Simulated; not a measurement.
The system is ZrTaC2.

```
Ta Zr C
1.0
     1.61628    0.93316    5.30647
    -1.61628    0.93316    5.30647
     0.00000   -1.86631    5.30647
Ta Zr C
1 1 2
Direct
  0.50000 0.50000 0.50000
  0.00000 0.00000 0.00000
  0.24528 0.24528 0.24528
  0.75472 0.75472 0.75472
```

The cell comes from a database or a generator and needn't be the stable form of this composition.

Base run:

| Property | Result |
| --- | --- |
| Program | unnamed code |
| Functional | PBEsol |
| Potentials or basis | all-electron LAPW, scalar-relativistic |
| Cutoff | 322 eV |
| Density cutoff | 1288 eV |
| Basis error allowed | 0.001 eV/atom |
| k mesh | 10 × 10 × 10 |
| Occupations | fermi-dirac, width 0.05 eV |
| Spin | no spin polarisation |

Its results: pressure -6.1 GPa; largest force 0.013 eV/Å.

Task: The run is repeated on the same cell with these changes: functional from PBEsol to LDA; basis error allowed from 0.001 eV/atom to 0.002 eV/atom. What comes out?

Result: Pressure -11.0 GPa; largest force 0.061 eV/Å.

Not every run made on this cell is shown here.

Wall times with 4 atoms in the input: PBEsol single point, 48 s; LDA band structure, 50 s. They ran on 2 threads of Arm Neoverse V2. This isn't a like-for-like benchmark. The hosts were shared, and the program was a development build.
